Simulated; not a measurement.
# GaCuSe2: properties at the relaxed cell, part 2 of 4

Aim: for GaCuSe2, relax it again with other functionals.

DFT PBE, scalar-relativistic, plane waves, PAW. Steps at another level of theory say so in their titles or inputs.

## (3) Relaxing with PBE+D3(BJ)

File input.yaml:

```yaml
crystal:
  lattice:
    - [-2.8361272938, 2.8361272938, 5.6303263311]
    - [2.8361272938, -2.8361272938, 5.6303263311]
    - [2.8361272938, 2.8361272938, -5.6303263311]
  atoms:
    - { symbol: Ga, position: [0.5, 0.5, 0.0] }
    - { symbol: Ga, position: [0.25, 0.75, 0.5] }
    - { symbol: Cu, position: [0.0, 0.0, 0.0] }
    - { symbol: Cu, position: [0.75, 0.25, 0.5] }
    - { symbol: Se, position: [0.375, 0.3687910477, 0.4937910477] }
    - { symbol: Se, position: [0.6312089523, 0.125, 1.0062089523] }
    - { symbol: Se, position: [0.875, 0.8812089523, 0.5062089523] }
    - { symbol: Se, position: [0.1187910477, 0.625, -0.0062089523] }
basis:
  ecutwfc: 420
kpoints:
  mp_grid: { grid: [10, 10, 10] }
hamiltonian:
  xc: pbe
  dispersion: d3bj
scf:
  occupations: { method: gaussian, width: 0.1 }
output:
  forces: true
  stress: true
  eigenvalues: true
relax:
  adjacent_minimum: "off"
  f_tol: 0.005
  max_steps: 50
  cell: { stress_tol: 0.05 }
```

Launch:

```
> dft run input.yaml --threads 4 --pin off --max-ram 10240MiB --backend cpu --events-out ev --progress --plain --runs-dir out
```

Log:

```text
Warning: RAYON_NUM_THREADS=4 ignored (pool sized by the plan → 4); use --threads N
Engine: dft, x86_64-unknown-linux-gnu
Pseudopotentials: kind: paw
Pseudopotential: Ga, paw, valence charge 13, recommended cutoff 420 eV (normal), Ga.paw
Pseudopotential: Cu, paw, valence charge 19, recommended cutoff 420 eV (normal), Cu.paw
Pseudopotential: Se, paw, valence charge 16, recommended cutoff 420 eV (normal), Se.paw
Functional definition: PBE
  parameter kappa = 0.804
  parameter beta = 0.06672455060314922
  exchange = pbe_x(kappa = kappa, mu = beta*pi^2/3)
  correlation = pbe_c(beta = beta)
Crystal: 8 atoms, lattice volume = 181.153 Å³
Basis set: ecut = 420 eV, 3547 PW (Γ), exchange–correlation on 96×96×96 points (8 copies of the dense FFT grid, shifted against one another)
Bands: 77, of which v1, the nominal top of the filled ones, is band 64 counted from 1 (63 counted from 0)
Symmetry: 8 space group operations
Space group: I-42d (ITA 122), of the structure as read, at distance tolerance 5.7e-5 Å
k-points: 102 of 1000 (time reversal used)
Non-local potential: Ga, projectors of the file, l = 0: 2, l = 1: 2, l = 2: 3, l = 3: 1
Non-local potential: Cu, projectors of the file, l = 0: 3, l = 1: 2, l = 2: 3, l = 3: 1
Non-local potential: Se, projectors of the file, l = 0: 2, l = 1: 2, l = 2: 3, l = 3: 1
PAW form: soft (Blöchl's): semilocal exchange-correlation on the pseudo side does not see the compensation charge
PAW one-centre angular grid: Ga, 590 points (default); XC on 64 Gauss nodes
PAW one-centre angular grid: Cu, 590 points (default); XC on 64 Gauss nodes
PAW one-centre angular grid: Se, 590 points (default); XC on 64 Gauss nodes
Initial density: superposition of atomic densities (neutral atoms: chi_scale 0, normalization atom), corrected by the library's trained network
Initial wavefunctions: pseudopotential atomic-orbital guess
Functional: x = pbe(κ = 0.804, μ = 0.2195149727645171), c = pbe(β = 0.06672455060314922)
SCF iter   1: F=—  HF=-42699.154890 eV  |F-HF|=—  |Δ(HF+E_count)|=         —  Δρ=7.24e-4  dr2=1.09e-3  ethr=1.77e-3  ⟨swp⟩=5.3  Hψ=26657  notcnv=0  defer=117
preconditioner: auto → Resta (q_TF=auto, 2.575 Å⁻¹)  ε∞=4.8  [insulator: Δε(μ)=0.566 eV  Ē_g=12.053 eV  σ=0.100 eV  W_gap=0.79  n_scr=60 (ndim 8)  ℏωp=23.4 eV  f_vac=0.136  D(μ)=0.06/eV (n_scr^D=0)  ε∞_Penn≈4.8]
SCF iter   2: F=—  HF=-42699.155805 eV  |F-HF|=—  |Δ(HF+E_count)|=   9.15e-4  Δρ=4.24e-4  dr2=2.70e-4  ethr=8.50e-7  ⟨swp⟩=3.0  Hψ=16388  notcnv=0  defer=139
SCF iter   3: F=—  HF=-42699.155911 eV  |F-HF|=—  |Δ(HF+E_count)|=   1.06e-4  Δρ=5.12e-4  dr2=3.11e-4  ethr=2.11e-7  ⟨swp⟩=2.0  Hψ=13437  notcnv=0  defer=139
SCF iter   4: F=—  HF=-42699.155864 eV  |F-HF|=—  |Δ(HF+E_count)|=   4.66e-5  Δρ=1.56e-4  dr2=2.87e-5  ethr=2.11e-7  ⟨swp⟩=2.0  Hψ=13573  notcnv=0  defer=139
SCF iter   5: F=—  HF=-42699.155850 eV  |F-HF|=—  |Δ(HF+E_count)|=   1.43e-5  Δρ=4.13e-5  dr2=2.22e-6  ethr=2.24e-8  ⟨swp⟩=2.1  Hψ=9246  notcnv=0  defer=139
SCF iter   6: F=—  HF=-42699.155852 eV  |F-HF|=—  |Δ(HF+E_count)|=   2.15e-6  Δρ=1.60e-5  dr2=4.15e-7  ethr=1.73e-9  ⟨swp⟩=2.0  Hψ=10719  notcnv=0  defer=139
SCF iter   7: F=-42699.155852 eV  HF=-42699.155852 eV  |F-HF|=4.22e-8  |Δ(HF+E_count)|=   5.90e-7  Δρ=4.98e-6  dr2=5.05e-8  ethr=7.81e-11  ⟨swp⟩=8.7  Hψ=36109  notcnv=0
SCF 1 converged in 7 iterations: F = -42699.155852 eV  dr2 = 5.05e-8
relax step   1: F+E_penalty+E_count = -42699.15585239 eV  Δ(F+E_penalty+E_count) = +0.000e0 eV  max|allowed force component| = 3.217e-3 eV/Å  Δτ_max = 0.0000 Å  P = -2.546 GPa  Ω = 181.153 Å³  (7 SCF iters, dr2 threshold 1.00e-7 eV, accepted)
Crystal: 8 atoms, lattice volume = 175.361 Å³
Basis set: ecut = 420 eV, 3467 PW (Γ), exchange–correlation on 96×96×96 points (8 copies of the dense FFT grid, shifted against one another)
Initial density: handed on by an earlier stage of this run
Initial wavefunctions: those handed on with the density
iter 1 solved again at ethr=5.58e-6 eV; its pass at ethr=3.10e-3 eV (dr2=7.15e-3 eV) is discarded
SCF iter   1: F=—  HF=-42699.215543 eV  |F-HF|=—  |Δ(HF+E_count)|=         —  Δρ=2.52e-3  dr2=7.44e-3  ethr=5.58e-6  ⟨swp⟩=2.0  Hψ=33514  notcnv=0
preconditioner: auto → Resta (q_TF=auto, 2.589 Å⁻¹)  ε∞=4.8  [insulator: Δε(μ)=0.109 eV  Ē_g=12.210 eV  σ=0.100 eV  W_gap=0.53  n_scr=60 (ndim 8)  ℏωp=23.8 eV  f_vac=0.122  D(μ)=0.03/eV (n_scr^D=0)  ε∞_Penn≈4.8]
SCF iter   2: F=—  HF=-42699.215605 eV  |F-HF|=—  |Δ(HF+E_count)|=   6.23e-5  Δρ=2.01e-3  dr2=5.19e-3  ethr=5.58e-6  ⟨swp⟩=2.0  Hψ=14382  notcnv=0
SCF iter   3: F=—  HF=-42699.214487 eV  |F-HF|=—  |Δ(HF+E_count)|=   1.12e-3  Δρ=8.43e-4  dr2=9.85e-4  ethr=4.06e-6  ⟨swp⟩=2.0  Hψ=14178  notcnv=0
SCF iter   4: F=—  HF=-42699.214443 eV  |F-HF|=—  |Δ(HF+E_count)|=   4.43e-5  Δρ=2.27e-4  dr2=1.31e-4  ethr=7.70e-7  ⟨swp⟩=2.0  Hψ=8913  notcnv=0
SCF iter   5: F=—  HF=-42699.214449 eV  |F-HF|=—  |Δ(HF+E_count)|=   6.16e-6  Δρ=1.41e-4  dr2=3.95e-5  ethr=1.03e-7  ⟨swp⟩=2.0  Hψ=10020  notcnv=0
SCF iter   6: F=—  HF=-42699.214460 eV  |F-HF|=—  |Δ(HF+E_count)|=   1.12e-5  Δρ=4.29e-5  dr2=2.25e-6  ethr=3.08e-8  ⟨swp⟩=2.0  Hψ=11527  notcnv=0
SCF iter   7: F=-42699.214464 eV  HF=-42699.214464 eV  |F-HF|=2.26e-8  |Δ(HF+E_count)|=   3.68e-6  Δρ=1.53e-5  dr2=3.24e-7  ethr=6.25e-10  ⟨swp⟩=6.1  Hψ=33257  notcnv=0
SCF 2 converged in 7 iterations: F = -42699.214464 eV  dr2 = 3.24e-7
relax step   2: F+E_penalty+E_count = -42699.21446383 eV  Δ(F+E_penalty+E_count) = -5.861e-2 eV  max|allowed force component| = 5.068e-2 eV/Å  Δτ_max = 0.0027 Å  P = -0.572 GPa  Ω = 175.361 Å³  energy of the carried Pulay correction = +1.339e-3 eV  (7 SCF iters, dr2 threshold 8.00e-7 eV, accepted)
Crystal: 8 atoms, lattice volume = 173.688 Å³
Basis set: ecut = 420 eV, 3451 PW (Γ), exchange–correlation on 96×96×96 points (8 copies of the dense FFT grid, shifted against one another)
iter 1 solved again at ethr=1.52e-6 eV; its pass at ethr=3.10e-3 eV (dr2=1.94e-3 eV) is discarded
SCF iter   1: F=—  HF=-42699.218649 eV  |F-HF|=—  |Δ(HF+E_count)|=         —  Δρ=1.42e-3  dr2=2.42e-3  ethr=1.52e-6  ⟨swp⟩=2.0  Hψ=31712  notcnv=0
preconditioner: auto → Resta (q_TF=auto, 2.593 Å⁻¹)  ε∞=4.8  [insulator: Δε(μ)=0.147 eV  Ē_g=12.251 eV  σ=0.100 eV  W_gap=0.68  n_scr=60 (ndim 8)  ℏωp=23.9 eV  f_vac=0.122  D(μ)=0.02/eV (n_scr^D=0)  ε∞_Penn≈4.8]
SCF iter   2: F=—  HF=-42699.218666 eV  |F-HF|=—  |Δ(HF+E_count)|=   1.63e-5  Δρ=1.17e-3  dr2=1.57e-3  ethr=1.52e-6  ⟨swp⟩=2.0  Hψ=14382  notcnv=0
SCF iter   3: F=—  HF=-42699.218276 eV  |F-HF|=—  |Δ(HF+E_count)|=   3.89e-4  Δρ=4.03e-4  dr2=2.02e-4  ethr=1.23e-6  ⟨swp⟩=2.0  Hψ=14178  notcnv=0
SCF iter   4: F=—  HF=-42699.218241 eV  |F-HF|=—  |Δ(HF+E_count)|=   3.48e-5  Δρ=9.21e-5  dr2=1.95e-5  ethr=1.58e-7  ⟨swp⟩=2.0  Hψ=9082  notcnv=0
SCF iter   5: F=—  HF=-42699.218248 eV  |F-HF|=—  |Δ(HF+E_count)|=   6.60e-6  Δρ=5.87e-5  dr2=6.48e-6  ethr=1.53e-8  ⟨swp⟩=2.0  Hψ=10479  notcnv=0
SCF iter   6: F=-42699.218249 eV  HF=-42699.218248 eV  |F-HF|=5.50e-7  |Δ(HF+E_count)|=   2.52e-7  Δρ=1.43e-5  dr2=3.72e-7  ethr=6.25e-10  ⟨swp⟩=3.0  Hψ=28936  notcnv=0
SCF 3 converged in 6 iterations: F = -42699.218249 eV  dr2 = 3.72e-7
relax step   3: F+E_penalty+E_count = -42699.21824878 eV  Δ(F+E_penalty+E_count) = -3.785e-3 eV  max|allowed force component| = 3.982e-4 eV/Å  Δτ_max = 0.0062 Å  P = +0.050 GPa  Ω = 173.688 Å³  energy of the carried Pulay correction = +1.733e-3 eV  (6 SCF iters, dr2 threshold 8.00e-7 eV, accepted)
Crystal: 8 atoms, lattice volume = 173.817 Å³
iter 1 solved again at ethr=3.65e-9 eV; its pass at ethr=3.10e-3 eV (dr2=4.67e-6 eV) is discarded
SCF iter   1: F=—  HF=-42699.218251 eV  |F-HF|=—  |Δ(HF+E_count)|=         —  Δρ=6.83e-5  dr2=5.45e-6  ethr=3.65e-9  ⟨swp⟩=3.5  Hψ=36906  notcnv=0
preconditioner: auto → Resta (q_TF=auto, 2.593 Å⁻¹)  ε∞=4.8  [insulator: Δε(μ)=0.159 eV  Ē_g=12.249 eV  σ=0.100 eV  W_gap=0.72  n_scr=60 (ndim 8)  ℏωp=23.9 eV  f_vac=0.123  D(μ)=0.02/eV (n_scr^D=0)  ε∞_Penn≈4.8]
SCF iter   2: F=—  HF=-42699.218251 eV  |F-HF|=—  |Δ(HF+E_count)|=   6.88e-7  Δρ=6.37e-5  dr2=4.34e-6  ethr=3.65e-9  ⟨swp⟩=2.0  Hψ=14382  notcnv=0
SCF iter   3: F=—  HF=-42699.218250 eV  |F-HF|=—  |Δ(HF+E_count)|=   8.14e-7  Δρ=2.11e-5  dr2=5.00e-7  ethr=3.39e-9  ⟨swp⟩=2.0  Hψ=14178  notcnv=0
SCF iter   4: F=—  HF=-42699.218250 eV  |F-HF|=—  |Δ(HF+E_count)|=   5.08e-8  Δρ=9.12e-6  dr2=1.02e-7  ethr=3.91e-10  ⟨swp⟩=2.0  Hψ=9893  notcnv=0
SCF iter   5: F=—  HF=-42699.218250 eV  |F-HF|=—  |Δ(HF+E_count)|=   7.87e-9  Δρ=4.42e-6  dr2=2.52e-8  ethr=7.98e-11  ⟨swp⟩=2.0  Hψ=10159  notcnv=0
SCF iter   6: F=-42699.218250 eV  HF=-42699.218250 eV  |F-HF|=8.15e-10  |Δ(HF+E_count)|=   4.74e-9  Δρ=7.63e-7  dr2=8.31e-10  ethr=1.07e-11  ⟨swp⟩=4.0  Hψ=25132  notcnv=0
SCF 4 converged in 6 iterations: F = -42699.218250 eV  dr2 = 8.31e-10
relax step   4: F+E_penalty+E_count = -42699.21824994 eV  Δ(F+E_penalty+E_count) = -1.156e-6 eV  max|allowed force component| = 6.908e-4 eV/Å  Δτ_max = 0.0000 Å  P = -0.000 GPa  Ω = 173.817 Å³  energy of the carried Pulay correction = +1.703e-3 eV  (6 SCF iters, dr2 threshold 1.37e-8 eV, accepted)
Initial wavefunctions: pseudopotential atomic-orbital guess (no wavefunctions were taken with the density)
iter 1 solved again at ethr=1.42e-7 eV; its pass at ethr=3.10e-3 eV (dr2=1.81e-4 eV) is discarded
SCF iter   1: F=—  HF=-42699.216470 eV  |F-HF|=—  |Δ(HF+E_count)|=         —  Δρ=5.58e-5  dr2=1.07e-6  ethr=1.42e-7  ⟨swp⟩=3.0  Hψ=47227  notcnv=0
preconditioner: auto → Resta (q_TF=auto, 2.593 Å⁻¹)  ε∞=4.8  [insulator: Δε(μ)=0.159 eV  Ē_g=12.249 eV  σ=0.100 eV  W_gap=0.72  n_scr=60 (ndim 8)  ℏωp=23.9 eV  f_vac=0.122  D(μ)=0.02/eV (n_scr^D=0)  ε∞_Penn≈4.8]
SCF iter   2: F=—  HF=-42699.216409 eV  |F-HF|=—  |Δ(HF+E_count)|=   6.13e-5  Δρ=8.36e-5  dr2=7.71e-6  ethr=8.33e-10  ⟨swp⟩=2.1  Hψ=14393  notcnv=0
SCF iter   3: F=—  HF=-42699.216410 eV  |F-HF|=—  |Δ(HF+E_count)|=   1.06e-6  Δρ=7.43e-5  dr2=5.42e-6  ethr=8.33e-10  ⟨swp⟩=2.8  Hψ=14604  notcnv=0
SCF iter   4: F=—  HF=-42699.216408 eV  |F-HF|=—  |Δ(HF+E_count)|=   1.54e-6  Δρ=9.93e-6  dr2=1.07e-7  ethr=8.33e-10  ⟨swp⟩=2.0  Hψ=14382  notcnv=0
SCF iter   5: F=—  HF=-42699.216408 eV  |F-HF|=—  |Δ(HF+E_count)|=   2.43e-8  Δρ=4.08e-6  dr2=1.49e-8  ethr=8.35e-11  ⟨swp⟩=2.0  Hψ=11526  notcnv=0
SCF iter   6: F=—  HF=-42699.216408 eV  |F-HF|=—  |Δ(HF+E_count)|=   1.10e-8  Δρ=2.23e-6  dr2=5.38e-9  ethr=1.16e-11  ⟨swp⟩=2.0  Hψ=11527  notcnv=0
SCF iter   7: F=-42699.216408 eV  HF=-42699.216408 eV  |F-HF|=1.02e-10  |Δ(HF+E_count)|=  5.60e-10  Δρ=2.78e-7  dr2=4.38e-11  ethr=1.00e-12  ⟨swp⟩=4.1  Hψ=38235  notcnv=0
SCF 5 converged in 7 iterations: F = -42699.216408 eV  dr2 = 4.38e-11
relax step   5: F+E_penalty+E_count = -42699.21640847 eV  Δ(F+E_penalty+E_count) = +1.841e-3 eV  max|allowed force component| = 8.473e-4 eV/Å  Δτ_max = 0.0000 Å  P = +0.005 GPa  Ω = 173.817 Å³  stress off target by 1.28e-2 GPa  SCF on the basis re-selected at this cell (its energy is not comparable with the rows above)  (7 SCF iters)
basis re-selected at this cell: Δ(F+E_penalty+E_count) = +1.841e-3 eV, ΔP = +0.005 GPa vs the last step (what re-selecting the basis moved, of the pressure what is left beyond the Pulay correction that the steps carried, after the strain that the cell walked since its last selection, with what the two solves' SCF thresholds leave and, on support functions, any second-order correction that the steps lacked; it is no measure of the basis error at this ecutwfc). This SCF's stress stands 1.28e-2 GPa from its target on what of the cell is left free (relax.cell.stress_tol is 5.00e-2 GPa) and its largest allowed force component is 8.47e-4 eV/Å (relax.f_tol is 5.00e-3 eV/Å): within both
SCF converged after 7 iterations
Free energy (F): -42699.216408 eV
Harris-Foulkes:  -42699.216408 eV  (|F-HF|=1.02e-10)
Internal energy: -42699.216302 eV  (E = F + TS)
E sigma→0 (E₀):  -42699.216355 eV
Entropy (-TS):   -0.000107 eV (-0.013 meV/atom)
Fermi energy:    8.972673 eV
--- Per-component energies (eV) ---
  E_band       = -2617.016538
  E_kinetic    = 1307.462995
  E_local      = -24953.974152  (includes V_loc(G=0)·N_el)
  E_nonlocal   = -734.283317
  E_hartree    = 11691.055107
  E_xc         = -732.206601
  E_vxc        = -737.450417  (∫ρ·V_xc dr)
  E_paw        = -14965.650099  (= ΣΔE_a)
  E_vpaw       = -880.880220  (= ΣTr[D̂ρ^β])
  E_aug_tail   = -0.002082  (compensation charges beyond the density's cutoff)
  E_ewald      = -14308.871549
  E_disp       = -2.746605  (pairwise vdW)
  E_smearing   = -0.000107  (= −TS)
  E_closure    = -0.000000  (closes the sum)
  Σ components = -42699.216408   (vs F -42699.216408, Δ=0.00e0)
--- Forces (eV/Å), atoms counted from 1 ---
  atom   1  Ga    -0.00000000     0.00000000     0.00000000
  atom   2  Ga     0.00000000     0.00000000    -0.00000000
  atom   3  Cu    -0.00000000     0.00000000    -0.00000000
  atom   4  Cu    -0.00000000     0.00000000    -0.00000000
  atom   5  Se    -0.00084730     0.00000000     0.00000000
  atom   6  Se    -0.00000000     0.00084730     0.00000000
  atom   7  Se     0.00084730     0.00000000     0.00000000
  atom   8  Se    -0.00000000    -0.00084730     0.00000000
  max |Σ_I F_I| component: 8.62e-17 eV/Å
--- Stress (GPa, compression-positive) ---
        0.001131      -0.000000      -0.000000
       -0.000000       0.001131       0.000000
       -0.000000       0.000000       0.012760
  P = ⅓ Tr σ = 0.0050 GPa (0.050 kbar)
--- Band table (eV; the first three rows and the last of 102) ---
  k-point 0: bands = ["-102.9334", "-102.9333", "-60.3475", "-60.3474", "-60.3246", "-60.3246", "-60.3246", "-60.3246", "-39.2055", "-39.2054", "-39.2054", "-39.2054", "-39.2036", "-39.2035", "-39.2032", "-39.2032", "-39.1476", "-39.1475", "-39.1474", "-39.1474", "-39.1194", "-39.1192", "-39.1190", "-39.1190", "-39.1069", "-39.1068", "-39.1068", "-39.1068", "-6.6969", "-6.6951", "-6.6951", "-6.5498", "-6.5351", "-6.5351", "-6.4937", "-6.4881", "-6.4853", "-6.4738", "-5.7522", "-4.1638", "-4.1638", "-4.1612", "1.2141", "2.4704", "3.7630", "4.1932", "4.2398", "4.6346", "4.6346", "5.2516", "5.2516", "5.5628", "5.5628", "5.6237", "6.6500", "6.7036", "6.7934", "7.0948", "7.1368", "7.1368", "7.2377", "8.7767", "8.7767", "8.8739", "9.0324", "10.7647", "11.0144", "12.7997", "12.7997", "13.1438", "13.6569", "13.6569", "13.7029", "13.9958", "15.2726", "15.2726", "15.5435"]
  k-point 1: bands = ["-102.9333", "-102.9333", "-60.3475", "-60.3474", "-60.3246", "-60.3246", "-60.3246", "-60.3246", "-39.2055", "-39.2055", "-39.2054", "-39.2054", "-39.2036", "-39.2035", "-39.2032", "-39.2032", "-39.1476", "-39.1475", "-39.1474", "-39.1474", "-39.1194", "-39.1192", "-39.1190", "-39.1190", "-39.1069", "-39.1068", "-39.1068", "-39.1068", "-6.6983", "-6.6982", "-6.6923", "-6.5501", "-6.5420", "-6.5357", "-6.4931", "-6.4877", "-6.4852", "-6.4740", "-5.6908", "-4.2075", "-4.2009", "-4.1595", "1.2613", "2.4457", "3.7055", "4.1615", "4.2049", "4.6496", "4.8417", "5.2102", "5.2539", "5.4435", "5.5699", "5.6667", "6.6866", "6.7363", "6.8178", "6.9819", "7.0871", "7.2766", "7.2806", "8.1021", "8.7262", "8.7506", "9.7330", "10.9133", "11.3321", "12.6851", "12.7647", "13.2024", "13.3726", "13.5414", "13.9473", "14.2904", "14.9372", "15.2092", "16.2355"]
  k-point 2: bands = ["-102.9333", "-102.9333", "-60.3475", "-60.3474", "-60.3246", "-60.3246", "-60.3246", "-60.3246", "-39.2055", "-39.2055", "-39.2054", "-39.2054", "-39.2035", "-39.2034", "-39.2033", "-39.2033", "-39.1476", "-39.1475", "-39.1474", "-39.1474", "-39.1194", "-39.1192", "-39.1190", "-39.1190", "-39.1069", "-39.1068", "-39.1068", "-39.1068", "-6.7054", "-6.7010", "-6.6852", "-6.5616", "-6.5477", "-6.5372", "-6.4916", "-6.4864", "-6.4851", "-6.4747", "-5.5199", "-4.3190", "-4.2924", "-4.1665", "1.3648", "2.3178", "3.5527", "4.1930", "4.3042", "4.5056", "5.0971", "5.1684", "5.2912", "5.3319", "5.6048", "5.7399", "6.7462", "6.8530", "6.8845", "6.9016", "7.0548", "7.4047", "7.4185", "7.6032", "8.3730", "8.6737", "10.3246", "10.9976", "12.0083", "12.5013", "12.8999", "13.0338", "13.3005", "13.7983", "14.0483", "14.3008", "15.2719", "15.6681", "17.0422"]
  k-point 101: bands = ["-102.9333", "-102.9333", "-60.3474", "-60.3474", "-60.3246", "-60.3246", "-60.3246", "-60.3246", "-39.2055", "-39.2055", "-39.2054", "-39.2054", "-39.2035", "-39.2035", "-39.2032", "-39.2032", "-39.1475", "-39.1475", "-39.1474", "-39.1474", "-39.1193", "-39.1193", "-39.1190", "-39.1190", "-39.1068", "-39.1068", "-39.1068", "-39.1068", "-6.6989", "-6.6989", "-6.6458", "-6.6458", "-6.5267", "-6.5267", "-6.4957", "-6.4957", "-6.4757", "-6.4757", "-5.0374", "-5.0374", "-4.1865", "-4.1865", "1.8248", "1.8248", "4.2564", "4.2564", "5.0023", "5.0023", "5.1353", "5.1353", "5.2980", "5.2980", "5.5082", "5.5082", "6.6077", "6.6077", "6.8490", "6.8490", "7.5156", "7.5156", "7.6175", "7.6175", "7.9276", "7.9276", "10.6156", "10.6156", "10.7681", "10.7681", "11.7247", "11.7247", "12.7389", "12.7389", "15.4977", "15.4977", "15.9847", "15.9847", "16.3763"]
--- Relaxed structure (4 steps of the walk, 4 accepted, 1 SCFs on fresh bases) ---
  F+E_penalty+E_count = -42699.21640847 eV   max|allowed force component| = 8.473e-4 eV/Å   (the final SCF, on the basis selected at the relaxed cell)
  cell:  # Å, volume = 173.8168 Å³
    - [-2.7976516505191102, 2.7976516505191102, 5.5519357447207325]
    - [2.7976516505191102, -2.7976516505191102, 5.5519357447207325]
    - [2.7976516505191102, 2.7976516505191102, -5.5519357447207325]
  atoms:
    - { symbol: Ga, position: [0.5, 0.5, -9.594397786739769e-21] }
    - { symbol: Ga, position: [0.25000000000000006, 0.7499999999999998, 0.4999999999999999] }
    - { symbol: Cu, position: [-3.733228710748904e-23, -9.557065499630242e-21, -9.594397786737881e-21] }
    - { symbol: Cu, position: [0.7499999999999998, 0.25000000000000006, 0.4999999999999999] }
    - { symbol: Se, position: [0.375, 0.36816909995360814, 0.4931690999536081] }
    - { symbol: Se, position: [0.6318309000463919, 0.12500000000000006, 1.0068309000463918] }
    - { symbol: Se, position: [0.875, 0.8818309000463918, 0.5068309000463918] }
    - { symbol: Se, position: [0.11816909995360825, 0.625, -0.006830900046391836] }
```

Run time: 4.8 min. Hardware: 4 threads of Intel Xeon at 2.50GHz (Skylake/Cascade Lake), shared host; peak memory 1.4 GiB.

The steps of the relaxation:

```
step  E - E(step 1) (eV/cell)  largest force component (eV/Å)  pressure (GPa)  volume (Å³)
   1                   0.0000                          0.0032           -2.55       181.15
   2                  -0.0586                          0.0507           -0.57       175.36
   3                  -0.0624                          0.0004            0.05       173.69
   4                  -0.0624                          0.0007            0.00       173.82
   5                  -0.0606                          0.0008            0.01       173.82
```

Step 1 is the start. Step 5 repeats the geometry before it on a plane-wave basis chosen anew for that cell, so its energy need not be comparable with the rows above.

Lengths and angles in the start's conventional setting:

|  | before | after | change |
| --- | --- | --- | --- |
| a (Å) | 5.672 | 5.595 | -1.4 % |
| b (Å) | 5.672 | 5.595 | -1.4 % |
| c (Å) | 11.261 | 11.104 | -1.4 % |
| volume (Å³/atom) | 22.64 | 21.73 | -4.0 % |
| shortest distance (Å) | 2.430 | 2.395 | -1.5 % |
| space group (0.01 Å) | I-42d | I-42d | same |

The run keeps the 8 symmetry operations of the start, so it could not have lowered the symmetry.

[end of part 2 of 4]
